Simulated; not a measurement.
# C4H14O6W: a spread of methods and bases, part 2 of 2

Gaussian basis; the settings change from run to run. Earlier steps stand in the parts before.

### Step 8. PBE0-DH/x2c-TZVPPall

This run has high accuracy.

Contents of in.yaml:

```yaml
crystal:
  periodic: [false, false, false]
  atoms:
    - {symbol: C, position_ang: [0.158181, 1.236995, -2.429463]}
    - {symbol: O, position_ang: [0.661712, 0.354566, -1.479591]}
    - {symbol: W, position_ang: [0.047452, -0.184545, 0.247008]}
    - {symbol: O, position_ang: [-0.619558, -0.816806, 1.946523]}
    - {symbol: O, position_ang: [-0.730880, 1.591689, 0.390445]}
    - {symbol: O, position_ang: [-1.656808, -0.622915, -0.430190]}
    - {symbol: C, position_ang: [-2.957472, -0.284640, -0.076004]}
    - {symbol: O, position_ang: [1.461349, 0.485144, 1.286475]}
    - {symbol: C, position_ang: [1.558821, 1.075805, 2.542051]}
    - {symbol: O, position_ang: [0.933264, -1.780336, -0.167352]}
    - {symbol: C, position_ang: [1.807166, -2.313390, -1.106155]}
    - {symbol: H, position_ang: [0.936786, 1.473268, -3.160997]}
    - {symbol: H, position_ang: [-0.689165, 0.779825, -2.955654]}
    - {symbol: H, position_ang: [-0.194548, 2.160845, -1.957252]}
    - {symbol: H, position_ang: [-1.486813, -1.213565, 2.036590]}
    - {symbol: H, position_ang: [-0.174019, 2.314862, 0.683159]}
    - {symbol: H, position_ang: [-3.030009, 0.791864, 0.110034]}
    - {symbol: H, position_ang: [-3.636076, -0.565585, -0.885537]}
    - {symbol: H, position_ang: [-3.273229, -0.820112, 0.830480]}
    - {symbol: H, position_ang: [0.959342, 0.513477, 3.265240]}
    - {symbol: H, position_ang: [2.606031, 1.083346, 2.854651]}
    - {symbol: H, position_ang: [1.196873, 2.112469, 2.519226]}
    - {symbol: H, position_ang: [1.456304, -3.303071, -1.413092]}
    - {symbol: H, position_ang: [2.806404, -2.413761, -0.669990]}
    - {symbol: H, position_ang: [1.858912, -1.655440, -1.980605]}
basis:
  gaussian: {orbitals: x2c-TZVPPall}
hamiltonian: {xc: {name: PBE0-DH}}
accuracy: high
output: {forces: true}
```

Run with:

```bash
$ dft run in.yaml --threads 11 --pin off --events-out ev --progress --plain --max-ram 174080MiB --backend cuda --devices 0, --max-vram 75GiB
```

The program printed (excerpt; [...] marks lines left out):

```text
Functional definition: PBE0-DH
  name "PBE0-DH"
  cite "Brémond & Adamo, J. Chem. Phys. 135, 024106 (2011) doi:10.1063/1.3604569"
  cite "Perdew, Burke & Ernzerhof, Phys. Rev. Lett. 77, 3865 (1996) doi:10.1103/PhysRevLett.77.3865"
[...]
11050 factors; integrals over basis functions are off by at most 5.1e-7 eV
[...]
mean field -455970.17047559 eV, -16756.5946972958 hartree, gradient 9.2e-8 eV, S^2 0.000000; 0 other end points of the search recorded, 0 dependent functions left out
33 core orbitals not correlated: weight in the atoms' cores, before any rotation towards them, 1.000 or more for the frozen orbitals, at most 0.000 for the correlated occupied ones
reference -455970.17047922 eV, -16756.5946974293 hartree; 47, 47 occupied and 523, 523 virtual orbitals, 11050 factors
second order -95.63556588 eV of doubles, -0.00000000 eV of singles
[...]
Atom 15 at    -0.174019     2.314862     0.683159 Å, force    -0.129609    -0.258426    -0.085505 eV/Å
Atom 16 at    -3.030009     0.791864     0.110034 Å, force     0.020854    -0.167716    -0.033200 eV/Å
Atom 17 at    -3.636076    -0.565585    -0.885537 Å, force     0.121043     0.038302     0.114814 eV/Å
Atom 18 at    -3.273229    -0.820112     0.830480 Å, force     0.064647     0.081110    -0.141668 eV/Å
Atom 19 at     0.959342     0.513477     3.265240 Å, force     0.096204     0.081813    -0.122152 eV/Å
Atom 20 at     2.606031     1.083346     2.854651 Å, force    -0.161589    -0.010683    -0.064030 eV/Å
Atom 21 at     1.196873     2.112469     2.519226 Å, force     0.053774    -0.167952    -0.011078 eV/Å
Atom 22 at     1.456304    -3.303071    -1.413092 Å, force     0.042053     0.160921     0.059587 eV/Å
Atom 23 at     2.806404    -2.413761    -0.669990 Å, force    -0.167494     0.022343    -0.056945 eV/Å
Atom 24 at     1.858912    -1.655440    -1.980605 Å, force    -0.018378    -0.096191     0.144521 eV/Å
Dipole moment:    -0.098554     0.149600    -0.035973 e Å
```

Run time: 28 s. Hardware: 1 × H100 with 11 threads of AMD EPYC 7R13, shared host; peak host memory 18 GiB.

Largest force 0.424 eV/Å, dipole 0.88 D.

### Step 9. B97/def2-SVP

This run has relativity set to none.

in.yaml, as its differences from that of step 8:

```diff
@@ -29,5 +29,4 @@
 basis:
-  gaussian: {orbitals: x2c-TZVPPall}
-hamiltonian: {xc: {name: PBE0-DH}}
-accuracy: high
+  gaussian: {orbitals: def2-SVP}
+hamiltonian: {xc: {name: B97}, pseudopotentials: {relativity: none}}
 output: {forces: true}
```

Run with:

```bash
$ dft run in.yaml --threads 11 --pin off --events-out ev --progress --plain --max-ram 174080MiB --backend cpu
```

The program printed (excerpt; [...] marks lines left out):

```text
Functional definition: B97
  name "B97"
  cite "Becke, J. Chem. Phys. 107, 8554 (1997) doi:10.1063/1.475007"
[...]
      + integral(e_c_pw_opposite_spin*poly(b97_u_opposite, cos0, cos1, cos2))
2393 factors; integrals over basis functions are off by at most 1.5e-3 eV
[...]
mean field -18470.67278613 eV, -678.7847050187 hartree, gradient 3.5e-5 eV, S^2 0.000000; 0 other end points of the search recorded, 0 dependent functions left out
[...]
reference -18470.67283069 eV, -678.7847066561 hartree; 50, 50 occupied and 192, 192 virtual orbitals, 2393 factors
Total energy: -18470.67283069 eV, -678.7847066561 hartree
Atom 0 at     0.158181     1.236995    -2.429463 Å, force     0.170970    -0.170311     0.057684 eV/Å
Atom 1 at     0.661712     0.354566    -1.479591 Å, force     0.111410     0.159731    -0.289146 eV/Å
[...]
Atom 15 at    -0.174019     2.314862     0.683159 Å, force     0.136147     0.301879     0.084247 eV/Å
Atom 16 at    -3.030009     0.791864     0.110034 Å, force    -0.059102     0.358770     0.051907 eV/Å
Atom 17 at    -3.636076    -0.565585    -0.885537 Å, force    -0.276825    -0.084921    -0.255093 eV/Å
Atom 18 at    -3.273229    -0.820112     0.830480 Å, force    -0.129990    -0.165144     0.300104 eV/Å
Atom 19 at     0.959342     0.513477     3.265240 Å, force    -0.182874    -0.175771     0.264085 eV/Å
Atom 20 at     2.606031     1.083346     2.854651 Å, force     0.352723     0.029359     0.149854 eV/Å
Atom 21 at     1.196873     2.112469     2.519226 Å, force    -0.110640     0.351464     0.023691 eV/Å
Atom 22 at     1.456304    -3.303071    -1.413092 Å, force    -0.086754    -0.353095    -0.126400 eV/Å
Atom 23 at     2.806404    -2.413761    -0.669990 Å, force     0.359783    -0.058097     0.115139 eV/Å
Atom 24 at     1.858912    -1.655440    -1.980605 Å, force     0.040862     0.189111    -0.302814 eV/Å
Dipole moment:    -0.135647     0.192022    -0.020070 e Å
```

It took 5.5 s on 11 threads of AMD EPYC 7R13, shared host.

Largest force 0.421 eV/Å, dipole 1.13 D.

### Step 10. wB97M-V/def2-SVPD

This run has unrestricted orbitals, a point charge of 1.00 e beside it.

in.yaml, as its differences from that of step 9:

```diff
@@ -29,4 +29,5 @@
 basis:
-  gaussian: {orbitals: def2-SVP}
-hamiltonian: {xc: {name: B97}, pseudopotentials: {relativity: none}}
+  gaussian: {orbitals: def2-SVPD, point_charges: [{charge: 1.00, position_ang: [7.075, 0.961, -0.538]}]}
+magnetization: {spin_polarized: true, initial_magnetization: 0}
+hamiltonian: {xc: {name: wB97M-V}}
 output: {forces: true}
```

Run with:

```bash
$ dft run in.yaml --threads 11 --pin off --events-out ev --progress --plain --max-ram 174080MiB --backend cuda --devices 0, --max-vram 75GiB
```

The program printed (excerpt; [...] marks lines left out):

```text
Functional definition: wB97M-V
  name "wB97M-V"
  cite "Mardirossian & Head-Gordon, J. Chem. Phys. 144, 214110 (2016) doi:10.1063/1.4952647"
  cite "Becke, J. Chem. Phys. 107, 8554 (1997) doi:10.1063/1.475007"
  cite "Vydrov & Van Voorhis, J. Chem. Phys. 133, 244103 (2010) doi:10.1063/1.3521275"
  # Of w^i u^j: cxij and so on, Table III.
[...]
  gx(w, u) = 1 - cx + cx01*u + cx10*w
  gss(w, u) = css00 + css04*u^4 + css10*w + css20*w^2 + css43*w^4*u^3
  gos(w, u) = cos00 + cos10*w + (cos20 + cos21*u)*w^2 + (cos60 + cos61*u)*w^6
[...]
      + integral(e_c_pw_mod_opposite_spin*gos(b97_w_opposite, b97_u_opposite)) + vv10(b, c)
3013 factors; their error is unknown
1102 factors; integrals over basis functions are off by at most 2.9e-6 eV
[...]
Atom 15 at    -0.174019     2.314862     0.683159 Å, force    -0.014042     0.187147     0.046081 eV/Å
Atom 16 at    -3.030009     0.791864     0.110034 Å, force     0.008291     0.171240     0.018954 eV/Å
Atom 17 at    -3.636076    -0.565585    -0.885537 Å, force    -0.097380    -0.035560    -0.116066 eV/Å
Atom 18 at    -3.273229    -0.820112     0.830480 Å, force    -0.007030    -0.082778     0.113458 eV/Å
Atom 19 at     0.959342     0.513477     3.265240 Å, force    -0.075738    -0.084313     0.117211 eV/Å
Atom 20 at     2.606031     1.083346     2.854651 Å, force     0.190161    -0.002689     0.114815 eV/Å
Atom 21 at     1.196873     2.112469     2.519226 Å, force    -0.060725     0.140724    -0.002712 eV/Å
Atom 22 at     1.456304    -3.303071    -1.413092 Å, force    -0.024277    -0.140419    -0.057950 eV/Å
Atom 23 at     2.806404    -2.413761    -0.669990 Å, force     0.195815    -0.051958     0.108498 eV/Å
Atom 24 at     1.858912    -1.655440    -1.980605 Å, force    -0.024542     0.113037    -0.169166 eV/Å
Dipole moment:    -0.428494     0.114156    -0.020114 e Å
```

Run time: 5.5 s. Hardware: 1 × H100 with 11 threads of AMD EPYC 7R13, shared host.

Largest force 0.852 eV/Å, dipole 2.13 D, ⟨S²⟩ 0.000.

### Step 11. The runs in one table

```tsv
level	charge	multiplicity	geometry	functions	energy (eV)	time
B2PLYP/ANO-RCC-VTZP	0	1	relaxed	600	-455984.547	31 s
B97/def2-TZVP	0	1	relaxed, point charge	434	-18491.008	3.2 s
SVWN5/ANO-RCC-VTZP	0	1	relaxed	600	-455613.912	78 s
B2PLYP/def2-mTZVP	1	2	relaxed	298	-18465.306	17 s
r2SCAN0/def2-SVP	0	3	shaken	242	-18449.351	34 s
revPBE0/def2-TZVP	0	1	relaxed	434	-18488.029	3.4 s
PBE0-DH/x2c-TZVPPall	0	1	relaxed	603	-455982.125	28 s
B97/def2-SVP	0	1	relaxed	242	-18470.673	5.5 s
wB97M-V/def2-SVPD	0	1	relaxed, point charge	365	-18468.408	5.5 s
```

### Step 12. What came out

What follows sums up all 2 parts.

| quantity | value |
| --- | --- |
| runs | 9 |
| quickest | B97/def2-TZVP, 3.2 s |
| slowest | SVWN5/ANO-RCC-VTZP, 78 s |
| spread of total energies, same state and geometry | 437513.9 eV |
| dipole, same state and geometry | 0.83 to 1.13 D |

In words: Run time spans a factor of 25, from B97/def2-TZVP to SVWN5/ANO-RCC-VTZP. The jobs differ in tasks and options as well as level. The totals spread over 437514 eV; they can't be compared across methods or bases. Some of these runs are scalar-relativistic and others not, which shifts the totals of all-electron atoms past neon by eV; core potentials, where a basis has them, take the core out of the total altogether. At the PBE0-D4/def2-TZVP geometry and in the same state, runs without warnings or point charges leave forces up to 0.60 eV/Å (B2PLYP/ANO-RCC-VTZP). At that geometry and state the dipole changes by 37 % between the lowest and highest value.
